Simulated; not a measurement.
# TiO: a line through an energy map

How does the energy of TiO (P-6m2, No. 187; 2 atoms in the cell) vary with lattice constant a (and b), at lattice constant c = 2.458 Å?

Computed with an electronic-structure code (DFT PBEsol, scalar-relativistic, plane waves, PAW, unless a step's input says otherwise).

18 further runs of the same task are left out: 1 for a known fault of the program, 17 set aside as unsound or not needed.

**1. Starting point**

The structure is hexagonal, space group P-6m2 (No. 187). Conventional cell: a = 2.789 Å, b = 2.789 Å, c = 2.794 Å, α = 90.00°, β = 90.00°, γ = 120.00°. Ti (site symmetry -6m2) is surrounded by 6 O at 2.13 Å. Around O (site symmetry -6m2) lie 6 Ti at 2.13 Å.

Coordinates:

```cif
data_structure
_symmetry_space_group_name_H-M 'P-6m2'
_symmetry_Int_Tables_number 187
_cell_length_a 2.7886
_cell_length_b 2.7886
_cell_length_c 2.7938
_cell_angle_alpha 90.000
_cell_angle_beta 90.000
_cell_angle_gamma 120.000
_cell_volume 18.81
loop_
_atom_site_label
_atom_site_type_symbol
_atom_site_symmetry_multiplicity
_atom_site_Wyckoff_symbol
_atom_site_fract_x
_atom_site_fract_y
_atom_site_fract_z
_atom_site_occupancy
Ti1 Ti 1 e 0.66667 0.33333 0.00000 1
O1 O 1 b 0.00000 0.00000 0.50000 1
```

This cell was relaxed beforehand with the same method: volume 9.41 Å³/atom, gap on the mesh none (metal).

**2. What is varied**

The energy is mapped over the lattice constants a and c of the conventional cell.

The axes are (1) lattice constant a (and b): 7 values from 2.649 to 2.928 Å; (2) lattice constant c: 7 values from 2.458 to 3.129 Å.

Nothing else is relaxed (symmetry fixes all fractional coordinates). Energies count from the relaxed crystal. Points are written as (first, second).

**3. Grid point (2.649 Å, 2.458 Å)**

Contents of input.yaml:

```yaml
crystal:
  lattice:
    - [2.6492, 0.0, 0.0]
    - [-1.3246, 2.2942744997, 0.0]
    - [0.0, 0.0, 2.4585]
  atoms:
    - { symbol: Ti, position: [0.6666666667, 0.3333333333, 0.0] }
    - { symbol: O, position: [0.0, 0.0, 0.5] }
basis:
  ecutwfc: 520.0
kpoints:
  mp_grid: { grid: [18, 18, 16] }
hamiltonian:
  xc: pbesol
  pseudopotentials: { kind: paw, paw: { folder: soft_1 } }
scf:
  occupations: { method: gaussian, width: 0.15 }
output:
  forces: true
  stress: true
  eigenvalues: true
```

On the command line:

```console
dft run input.yaml --threads 1 --pin off --max-ram 2048MiB --backend cpu --events-out ev --progress --plain --runs-dir out
```

The program printed:

```text
Warning: <dir> the record states the generating functional pbe (its physics header spells it `PBE`), which answers neither for hamiltonian.xc's functional nor for the pbesol family's — results may be inconsistent (PPs are generated against a specific XC)
Warning: <dir> the record states the generating functional pbe (its physics header spells it `PBE`), which answers neither for hamiltonian.xc's functional nor for the pbesol family's — results may be inconsistent (PPs are generated against a specific XC)
Warning: RAYON_NUM_THREADS=1 ignored (pool sized by the plan → 1); use --threads N
Engine: dft, aarch64-unknown-linux-gnu
Pseudopotentials: kind: paw
Pseudopotential: Ti, paw, valence charge 12, recommended cutoff 420 eV (normal), <dir>
Pseudopotential: O, paw, valence charge 6, recommended cutoff 420 eV (normal), <dir>
Functional definition: PBEsol
  exchange = pbesol_x
  correlation = pbesol_c
Crystal: 2 atoms, lattice volume = 14.943 Å³
Basis set: ecut = 520 eV, 405 PW (Γ), exchange–correlation on 40×40×40 points (8 copies of the dense FFT grid, shifted against one another)
Bands: 13, of which v1, the nominal top of the filled ones, is band 9 counted from 1 (8 counted from 0)
Symmetry: 12 space group operations
Space group: P-6m2 (ITA 187), of the structure as read, at distance tolerance 2.5e-5 Å
k-points: 333 of 5184 (time reversal used)
Non-local potential: Ti, projectors of the file, l = 0: 3, l = 1: 2, l = 2: 3, l = 3: 1
Non-local potential: O, projectors of the file, l = 0: 2, l = 1: 2, l = 2: 1
PAW form: soft (Blöchl's): semilocal exchange-correlation on the pseudo side does not see the compensation charge
PAW frozen core: Ti, regenerated for the run's functional, and the local potential with it (the file was generated under x = pbe(κ = 0.804, μ = 0.2195149727645171), c = pbe(β = 0.06672455060314922))
PAW frozen core: O, regenerated for the run's functional, and the local potential with it (the file was generated under x = pbe(κ = 0.804, μ = 0.2195149727645171), c = pbe(β = 0.06672455060314922))
PAW one-centre angular grid: Ti, 590 points (default); XC on 64 Gauss nodes
PAW one-centre angular grid: O, 110 points (default); XC on 64 Gauss nodes
Initial density: superposition of atomic densities (chi_scale 0.1, normalization cell, long waves kept (reshape's long-wave potential 0.00 eV rms))
Initial wavefunctions: pseudopotential atomic-orbital guess
Functional: x = pbesol(κ = 0.804, μ = 0.12345679012345678), c = pbesol(β = 0.046)
SCF iter   1: F=—  HF=-3036.551343 eV  |F-HF|=—  |Δ(HF+E_count)|=         —  Δρ=1.08e-1  dr2=1.49e0  ethr=3.10e-3  ⟨swp⟩=4.9  Hψ=21930  notcnv=0
preconditioner: auto → none  [metal: Δε(μ)=0.054 eV  Ē_g=21.446 eV  σ=0.150 eV  W_gap=0.20  n_scr=8 (ndim 8)  ℏωp=38.4 eV  f_vac=0.000  D(μ)=0.23/eV (n_scr^D=0)  sad-step TF]
SCF iter   2: F=—  HF=-3036.430531 eV  |F-HF|=—  |Δ(HF+E_count)|=   1.21e-1  Δρ=6.86e-2  dr2=6.84e-1  ethr=3.10e-3  ⟨swp⟩=2.0  Hψ=8308  notcnv=0
SCF iter   3: F=—  HF=-3036.282259 eV  |F-HF|=—  |Δ(HF+E_count)|=   1.48e-1  Δρ=8.45e-3  dr2=1.17e-2  ethr=3.10e-3  ⟨swp⟩=2.7  Hψ=7275  notcnv=0
SCF iter   4: F=—  HF=-3036.279944 eV  |F-HF|=—  |Δ(HF+E_count)|=   2.32e-3  Δρ=1.58e-3  dr2=1.51e-4  ethr=6.50e-5  ⟨swp⟩=1.0  Hψ=6998  notcnv=0
SCF iter   5: F=—  HF=-3036.279938 eV  |F-HF|=—  |Δ(HF+E_count)|=   6.64e-6  Δρ=3.68e-4  dr2=1.23e-5  ethr=8.40e-7  ⟨swp⟩=2.0  Hψ=6937  notcnv=0
SCF iter   6: F=—  HF=-3036.279940 eV  |F-HF|=—  |Δ(HF+E_count)|=   2.60e-6  Δρ=7.27e-5  dr2=4.61e-7  ethr=6.84e-8  ⟨swp⟩=2.0  Hψ=7249  notcnv=0
SCF iter   7: F=-3036.279940 eV  HF=-3036.279940 eV  |F-HF|=4.32e-9  |Δ(HF+E_count)|=   1.25e-7  Δρ=1.35e-5  dr2=1.13e-8  ethr=5.56e-10  ⟨swp⟩=5.6  Hψ=19755  notcnv=0
SCF 1 converged in 7 iterations: F = -3036.279940 eV  dr2 = 1.13e-8
SCF converged after 7 iterations
Free energy (F): -3036.279940 eV
Harris-Foulkes:  -3036.279940 eV  (|F-HF|=4.32e-9)
Internal energy: -3036.278670 eV  (E = F + TS)
E sigma→0 (E₀):  -3036.279305 eV
Entropy (-TS):   -0.001270 eV (-0.635 meV/atom)
Fermi energy:    22.417482 eV
--- Per-component energies (eV) ---
  E_band       = -10.766643
  E_kinetic    = 468.674221
  E_local      = -777.338111  (includes V_loc(G=0)·N_el)
  E_nonlocal   = 119.400460
  E_hartree    = 322.156156
  E_xc         = -191.568961
  E_vxc        = -243.368152  (∫ρ·V_xc dr)
  E_paw        = -1178.262516  (= ΣΔE_a)
  E_vpaw       = -222.450175  (= ΣTr[D̂ρ^β])
  E_aug_tail   = 0.000192  (compensation charges beyond the density's cutoff)
  E_ewald      = -1799.514783
  E_core_change = 0.174672  (= ΣΔE_core)
  E_smearing   = -0.001270  (= −TS)
  E_closure    = 0.000000  (closes the sum)
  Σ components = -3036.279940   (vs F -3036.279940, Δ=0.00e0)
--- Forces (eV/Å), atoms counted from 1 ---
  atom   1  Ti     0.00000000    -0.00000000     0.00000000
  atom   2  O      0.00000000    -0.00000000     0.00000000
  max |Σ_I F_I| component: 1.85e-16 eV/Å
--- Stress (GPa, compression-positive) ---
       82.132304      -0.000000       0.000000
       -0.000000      82.132304       0.000000
        0.000000       0.000000     146.122493
  P = ⅓ Tr σ = 103.4624 GPa (1034.624 kbar)
--- Band table (eV; the first three rows and the last of 333) ---
  k-point 0: bands = ["-34.9147", "-10.6751", "-10.5439", "-10.5439", "-1.3040", "14.8396", "14.8396", "16.7599", "18.4905", "25.2793", "25.2793", "25.4657", "25.5556"]
  k-point 1: bands = ["-34.9022", "-10.7816", "-10.5359", "-10.5359", "-1.1975", "14.8659", "14.8659", "16.3355", "18.9088", "24.7518", "24.7518", "25.5948", "25.9374"]
  k-point 2: bands = ["-34.8666", "-11.0745", "-10.5130", "-10.5130", "-0.9003", "14.9401", "14.9401", "15.4931", "19.7559", "24.0646", "24.0646", "25.9633", "26.2030"]
  k-point 332: bands = ["-34.2675", "-12.1405", "-11.4033", "-11.1914", "0.0377", "11.1018", "12.9920", "15.5478", "22.3636", "25.3649", "26.7006", "27.5544", "28.0782"]
```

Wall time 16 s (1 thread of Arm Neoverse N1, shared host); peak memory 0.38 GiB.

That is 577 meV/atom from the zero.

**4. The run at (2.696 Å, 2.458 Å)**

input.yaml, as its differences from that of step 3:

```diff
@@ -2,4 +2,4 @@
   lattice:
-    - [2.6492, 0.0, 0.0]
-    - [-1.3246, 2.2942744997, 0.0]
+    - [2.6956, 0.0, 0.0]
+    - [-1.3478, 2.3344580784, 0.0]
     - [0.0, 0.0, 2.4585]
```

On the command line:

```console
dft run input.yaml --threads 1 --pin off --max-ram 2048MiB --backend cpu --events-out ev --progress --plain --runs-dir out
```

The program printed:

```text
[... 34 lines left out ...]
SCF 1 converged in 7 iterations: F = -3036.513282 eV  dr2 = 1.31e-8
SCF converged after 7 iterations
Free energy (F): -3036.513282 eV
Harris-Foulkes:  -3036.513282 eV  (|F-HF|=3.94e-9)
Internal energy: -3036.511715 eV  (E = F + TS)
E sigma→0 (E₀):  -3036.512498 eV
Entropy (-TS):   -0.001567 eV (-0.783 meV/atom)
Fermi energy:    21.619355 eV
--- Per-component energies (eV) ---
  E_band       = -24.037160
  E_kinetic    = 466.215294
  E_local      = -806.439012  (includes V_loc(G=0)·N_el)
  E_nonlocal   = 118.826605
  E_hartree    = 330.733000
  E_xc         = -190.964344
  E_vxc        = -242.558241  (∫ρ·V_xc dr)
  E_paw        = -1177.661956  (= ΣΔE_a)
  E_vpaw       = -221.549908  (= ΣTr[D̂ρ^β])
  E_aug_tail   = 0.000182  (compensation charges beyond the density's cutoff)
  E_ewald      = -1777.396155
  E_core_change = 0.174672  (= ΣΔE_core)
  E_smearing   = -0.001567  (= −TS)
  E_closure    = 0.000000  (closes the sum)
  Σ components = -3036.513282   (vs F -3036.513282, Δ=0.00e0)
--- Forces (eV/Å), atoms counted from 1 ---
  atom   1  Ti     0.00000000    -0.00000000     0.00000000
  atom   2  O      0.00000000    -0.00000000     0.00000000
  max |Σ_I F_I| component: 2.41e-16 eV/Å
--- Stress (GPa, compression-positive) ---
       60.077158       0.000000       0.000000
        0.000000      60.077158       0.000000
        0.000000       0.000000     129.698675
  P = ⅓ Tr σ = 83.2843 GPa (832.843 kbar)
--- Band table (eV; the first three rows and the last of 333) ---
  k-point 0: bands = ["-35.7238", "-11.4804", "-11.4571", "-11.4571", "-1.8953", "14.0904", "14.0904", "16.1420", "17.8469", "24.2445", "24.4156", "24.4156", "24.6581"]
  k-point 1: bands = ["-35.7117", "-11.5800", "-11.4492", "-11.4492", "-1.7973", "14.1172", "14.1172", "15.7171", "18.2596", "23.8867", "23.8867", "24.3777", "25.0401"]
  k-point 2: bands = ["-35.6773", "-11.8548", "-11.4265", "-11.4265", "-1.5225", "14.1927", "14.1927", "14.8712", "19.0956", "23.2086", "23.2086", "24.7555", "25.2941"]
  k-point 332: bands = ["-35.1423", "-12.9602", "-12.1652", "-11.9839", "-0.5405", "10.6248", "12.2707", "14.8207", "21.5777", "24.2629", "25.7536", "26.5224", "26.9843"]
```

Wall time 16 s (1 thread of Arm Neoverse N1, shared host); peak memory 0.39 GiB.

That is 460 meV/atom from the zero.

**5. Grid point (2.789 Å, 2.458 Å)**

input.yaml, as its differences from that of step 4:

```diff
@@ -2,4 +2,4 @@
   lattice:
-    - [2.6956, 0.0, 0.0]
-    - [-1.3478, 2.3344580784, 0.0]
+    - [2.7885979981, 0.0, 0.0]
+    - [-1.3942989991, 2.4149967073, 0.0]
     - [0.0, 0.0, 2.4585]
@@ -21 +21,5 @@
   eigenvalues: true
+  write_density: true
+  write_potential: true
+  elf: true
+  volumetric_format: npy
```

On the command line:

```console
dft run input.yaml --threads 1 --pin off --max-ram 2048MiB --backend cpu --events-out ev --progress --plain --runs-dir out
```

The program printed:

```text
Warning: <dir> the record states the generating functional pbe (its physics header spells it `PBE`), which answers neither for hamiltonian.xc's functional nor for the pbesol family's — results may be inconsistent (PPs are generated against a specific XC)
Warning: <dir> the record states the generating functional pbe (its physics header spells it `PBE`), which answers neither for hamiltonian.xc's functional nor for the pbesol family's — results may be inconsistent (PPs are generated against a specific XC)
Warning: RAYON_NUM_THREADS=1 ignored (pool sized by the plan → 1); use --threads N
[... 7 set-up lines as earlier in the session ...]
Crystal: 2 atoms, lattice volume = 16.557 Å³
Basis set: ecut = 520 eV, 453 PW (Γ), exchange–correlation on 48×48×40 points (8 copies of the dense FFT grid, shifted against one another)
Bands: 13, of which v1, the nominal top of the filled ones, is band 9 counted from 1 (8 counted from 0)
[... 2 set-up lines as earlier in the session ...]
k-points: 333 of 5184 (time reversal used)
[... 10 set-up lines as earlier in the session ...]
SCF iter   1: F=—  HF=-3037.157110 eV  |F-HF|=—  |Δ(HF+E_count)|=         —  Δρ=1.18e-1  dr2=2.01e0  ethr=3.10e-3  ⟨swp⟩=4.8  Hψ=21812  notcnv=0
preconditioner: auto → none  [metal: Δε(μ)=0.013 eV  Ē_g=20.714 eV  σ=0.150 eV  W_gap=0.05  n_scr=8 (ndim 8)  ℏωp=36.5 eV  f_vac=0.000  D(μ)=0.42/eV (n_scr^D=0)  sad-step TF]
SCF iter   2: F=—  HF=-3036.973718 eV  |F-HF|=—  |Δ(HF+E_count)|=   1.83e-1  Δρ=7.30e-2  dr2=8.73e-1  ethr=3.10e-3  ⟨swp⟩=2.0  Hψ=8290  notcnv=0
SCF iter   3: F=—  HF=-3036.797575 eV  |F-HF|=—  |Δ(HF+E_count)|=   1.76e-1  Δρ=9.63e-3  dr2=1.73e-2  ethr=3.10e-3  ⟨swp⟩=2.3  Hψ=7279  notcnv=0
SCF iter   4: F=—  HF=-3036.794040 eV  |F-HF|=—  |Δ(HF+E_count)|=   3.53e-3  Δρ=3.05e-3  dr2=8.41e-4  ethr=9.62e-5  ⟨swp⟩=1.1  Hψ=7041  notcnv=0
SCF iter   5: F=—  HF=-3036.793755 eV  |F-HF|=—  |Δ(HF+E_count)|=   2.85e-4  Δρ=6.18e-4  dr2=3.81e-5  ethr=4.67e-6  ⟨swp⟩=2.0  Hψ=7325  notcnv=0
SCF iter   6: F=—  HF=-3036.793758 eV  |F-HF|=—  |Δ(HF+E_count)|=   2.51e-6  Δρ=7.33e-5  dr2=4.42e-7  ethr=2.12e-7  ⟨swp⟩=2.0  Hψ=6818  notcnv=0
SCF iter   7: F=-3036.793758 eV  HF=-3036.793758 eV  |F-HF|=3.38e-9  |Δ(HF+E_count)|=   4.37e-9  Δρ=1.30e-5  dr2=5.62e-9  ethr=5.56e-10  ⟨swp⟩=9.0  Hψ=27798  notcnv=0
SCF 1 converged in 7 iterations: F = -3036.793758 eV  dr2 = 5.62e-9
SCF converged after 7 iterations
Free energy (F): -3036.793758 eV
Harris-Foulkes:  -3036.793758 eV  (|F-HF|=3.38e-9)
Internal energy: -3036.790657 eV  (E = F + TS)
E sigma→0 (E₀):  -3036.792207 eV
Entropy (-TS):   -0.003101 eV (-1.550 meV/atom)
Fermi energy:    20.099937 eV
--- Per-component energies (eV) ---
  E_band       = -48.780669
  E_kinetic    = 461.809968
  E_local      = -863.507336  (includes V_loc(G=0)·N_el)
  E_nonlocal   = 117.895735
  E_hartree    = 348.028355
  E_xc         = -189.822233
  E_vxc        = -241.026904  (∫ρ·V_xc dr)
  E_paw        = -1176.631879  (= ΣΔE_a)
  E_vpaw       = -220.009086  (= ΣTr[D̂ρ^β])
  E_aug_tail   = 0.000178  (compensation charges beyond the density's cutoff)
  E_ewald      = -1734.738118
  E_core_change = 0.174672  (= ΣΔE_core)
  E_smearing   = -0.003101  (= −TS)
  E_closure    = -0.000000  (closes the sum)
  Σ components = -3036.793758   (vs F -3036.793758, Δ=0.00e0)
--- Forces (eV/Å), atoms counted from 1 ---
  atom   1  Ti     0.00000000     0.00000000     0.00000000
  atom   2  O      0.00000000    -0.00000000     0.00000000
  max |Σ_I F_I| component: 9.25e-17 eV/Å
--- Stress (GPa, compression-positive) ---
       24.730251      -0.000000      -0.000000
        0.000000      24.730251      -0.000000
       -0.000000      -0.000000     102.824515
  P = ⅓ Tr σ = 50.7617 GPa (507.617 kbar)
--- Band table (eV; the first three rows and the last of 333) ---
  k-point 0: bands = ["-37.2649", "-13.1615", "-13.1615", "-13.0069", "-2.9753", "12.7187", "12.7187", "15.0271", "16.6274", "21.9962", "22.7783", "22.7783", "22.9875"]
  k-point 1: bands = ["-37.2535", "-13.1537", "-13.1537", "-13.0954", "-2.8909", "12.7466", "12.7466", "14.6006", "17.0283", "22.1377", "22.2601", "22.2601", "23.3567"]
  k-point 2: bands = ["-37.2209", "-13.3410", "-13.1315", "-13.1315", "-2.6526", "12.8254", "12.8254", "13.7509", "17.8370", "21.6018", "21.6018", "22.5334", "23.5865"]
  k-point 332: bands = ["-36.7842", "-14.5013", "-13.6272", "-13.4959", "-1.5994", "9.7467", "10.9728", "13.4918", "20.1167", "22.2006", "23.9722", "24.5689", "24.9150"]
```

Wall time 24 s (1 thread of Arm Neoverse N1, shared host); peak memory 0.38 GiB.

Density in a lattice plane of the grid's cell (edges 2.79 and 2.46 Å, at 0.333 of the third edge), which holds Ti.

Ten even steps from '0' (0.26 e/Å³) to '9' (11.69 e/Å³):
```
000000000012467899764210
000000000012356777653210
000000000001234555432100
000000000000122333221000
000000000000011111110000
000000000000000000000000
000000000000000000000000
000000000000000000000000
000000000000000000000000
000000000000000000000000
000000000000000000000000
000000000000000000000000
000000000000011111110000
000000000000122333221000
000000000001234555432100
000000000012356777653210
000000000012467899764210
000000000013568999875310
```
Columns run along the first of these edges and rows up along the second, over one cell in 24 and 18 even steps from the bottom left corner. Atoms in the plane (fractional): Ti at (0.67, 0.00).

ELF in the same plane.

Values, 10 rows by 12 columns:
```
0.18 0.15 0.19 0.16 0.20 0.48 0.70 0.70 0.68 0.70 0.68 0.47
0.12 0.21 0.27 0.20 0.12 0.23 0.51 0.71 0.76 0.70 0.50 0.23
0.21 0.39 0.46 0.38 0.19 0.10 0.23 0.51 0.63 0.50 0.24 0.12
0.41 0.57 0.62 0.57 0.39 0.18 0.13 0.22 0.28 0.22 0.15 0.21
0.49 0.62 0.66 0.63 0.48 0.26 0.16 0.17 0.19 0.18 0.18 0.29
0.41 0.57 0.62 0.57 0.39 0.18 0.13 0.22 0.28 0.22 0.15 0.21
0.21 0.39 0.46 0.38 0.19 0.10 0.23 0.51 0.63 0.50 0.24 0.12
0.12 0.21 0.27 0.20 0.12 0.23 0.51 0.71 0.76 0.70 0.50 0.23
0.18 0.15 0.19 0.16 0.20 0.48 0.70 0.70 0.68 0.70 0.68 0.47
0.26 0.15 0.19 0.17 0.29 0.61 0.75 0.66 0.57 0.65 0.73 0.60
```
Columns run along the first of these edges and rows up along the second, over one cell in 12 and 10 even steps from the bottom left corner. Atoms in the plane (fractional): Ti at (0.67, 0.00).

Both are smooth fields of the valence electrons: close to the nuclei they are not physical.

Outside the cores ELF peaks at 0.81 in the shell around O, 0.6 Å from O; 0.73 between the atoms, 1.5 Å from Ti.

That is 320 meV/atom from the zero.

**6. Point (2.835 Å, 2.458 Å)**

input.yaml, as its differences from that of step 5:

```diff
@@ -2,4 +2,4 @@
   lattice:
-    - [2.7885979981, 0.0, 0.0]
-    - [-1.3942989991, 2.4149967073, 0.0]
+    - [2.8351, 0.0, 0.0]
+    - [-1.41755, 2.4552686223, 0.0]
     - [0.0, 0.0, 2.4585]
@@ -21,5 +21 @@
   eigenvalues: true
-  write_density: true
-  write_potential: true
-  elf: true
-  volumetric_format: npy
```

On the command line:

```console
dft run input.yaml --threads 1 --pin off --max-ram 2048MiB --backend cpu --events-out ev --progress --plain --runs-dir out
```

The program printed:

```text
[... 34 lines left out ...]
SCF 1 converged in 7 iterations: F = -3036.854969 eV  dr2 = 6.41e-9
SCF converged after 7 iterations
Free energy (F): -3036.854969 eV
Harris-Foulkes:  -3036.854969 eV  (|F-HF|=4.03e-9)
Internal energy: -3036.850792 eV  (E = F + TS)
E sigma→0 (E₀):  -3036.852881 eV
Entropy (-TS):   -0.004177 eV (-2.089 meV/atom)
Fermi energy:    19.381319 eV
--- Per-component energies (eV) ---
  E_band       = -60.282347
  E_kinetic    = 459.852706
  E_local      = -891.462749  (includes V_loc(G=0)·N_el)
  E_nonlocal   = 117.527032
  E_hartree    = 356.733266
  E_xc         = -189.286335
  E_vxc        = -240.307651  (∫ρ·V_xc dr)
  E_paw        = -1176.195236  (= ΣΔE_a)
  E_vpaw       = -219.357746  (= ΣTr[D̂ρ^β])
  E_aug_tail   = 0.000183  (compensation charges beyond the density's cutoff)
  E_ewald      = -1714.194331
  E_core_change = 0.174672  (= ΣΔE_core)
  E_smearing   = -0.004177  (= −TS)
  E_closure    = 0.000000  (closes the sum)
  Σ components = -3036.854969   (vs F -3036.854969, Δ=0.00e0)
--- Forces (eV/Å), atoms counted from 1 ---
  atom   1  Ti     0.00000000    -0.00000000     0.00000000
  atom   2  O      0.00000000    -0.00000000     0.00000000
  max |Σ_I F_I| component: 1.85e-16 eV/Å
--- Stress (GPa, compression-positive) ---
       10.898910       0.000000       0.000000
        0.000000      10.898910       0.000000
        0.000000       0.000000      91.653224
  P = ⅓ Tr σ = 37.8170 GPa (378.170 kbar)
--- Band table (eV; the first three rows and the last of 333) ---
  k-point 0: bands = ["-37.9948", "-13.9554", "-13.9554", "-13.7261", "-3.4667", "12.0927", "12.0927", "14.5245", "16.0491", "20.9636", "22.0040", "22.0040", "22.2118"]
  k-point 1: bands = ["-37.9837", "-13.9477", "-13.9477", "-13.8102", "-3.3877", "12.1213", "12.1213", "14.0968", "16.4439", "21.1096", "21.4974", "21.4974", "22.5683"]
  k-point 2: bands = ["-37.9520", "-14.0440", "-13.9257", "-13.9257", "-3.1641", "12.2019", "12.2019", "13.2466", "17.2371", "20.8495", "20.8495", "21.5139", "22.7856"]
  k-point 332: bands = ["-37.5524", "-15.2229", "-14.3254", "-14.2141", "-2.0828", "9.3440", "10.3903", "12.8870", "19.4372", "21.2396", "23.1377", "23.6487", "23.9407"]
```

It took 18 s on 1 thread of Arm Neoverse N1, shared host; peak memory 0.39 GiB.

On the map this point reads 289 meV/atom.

[end of part 1 of 2]
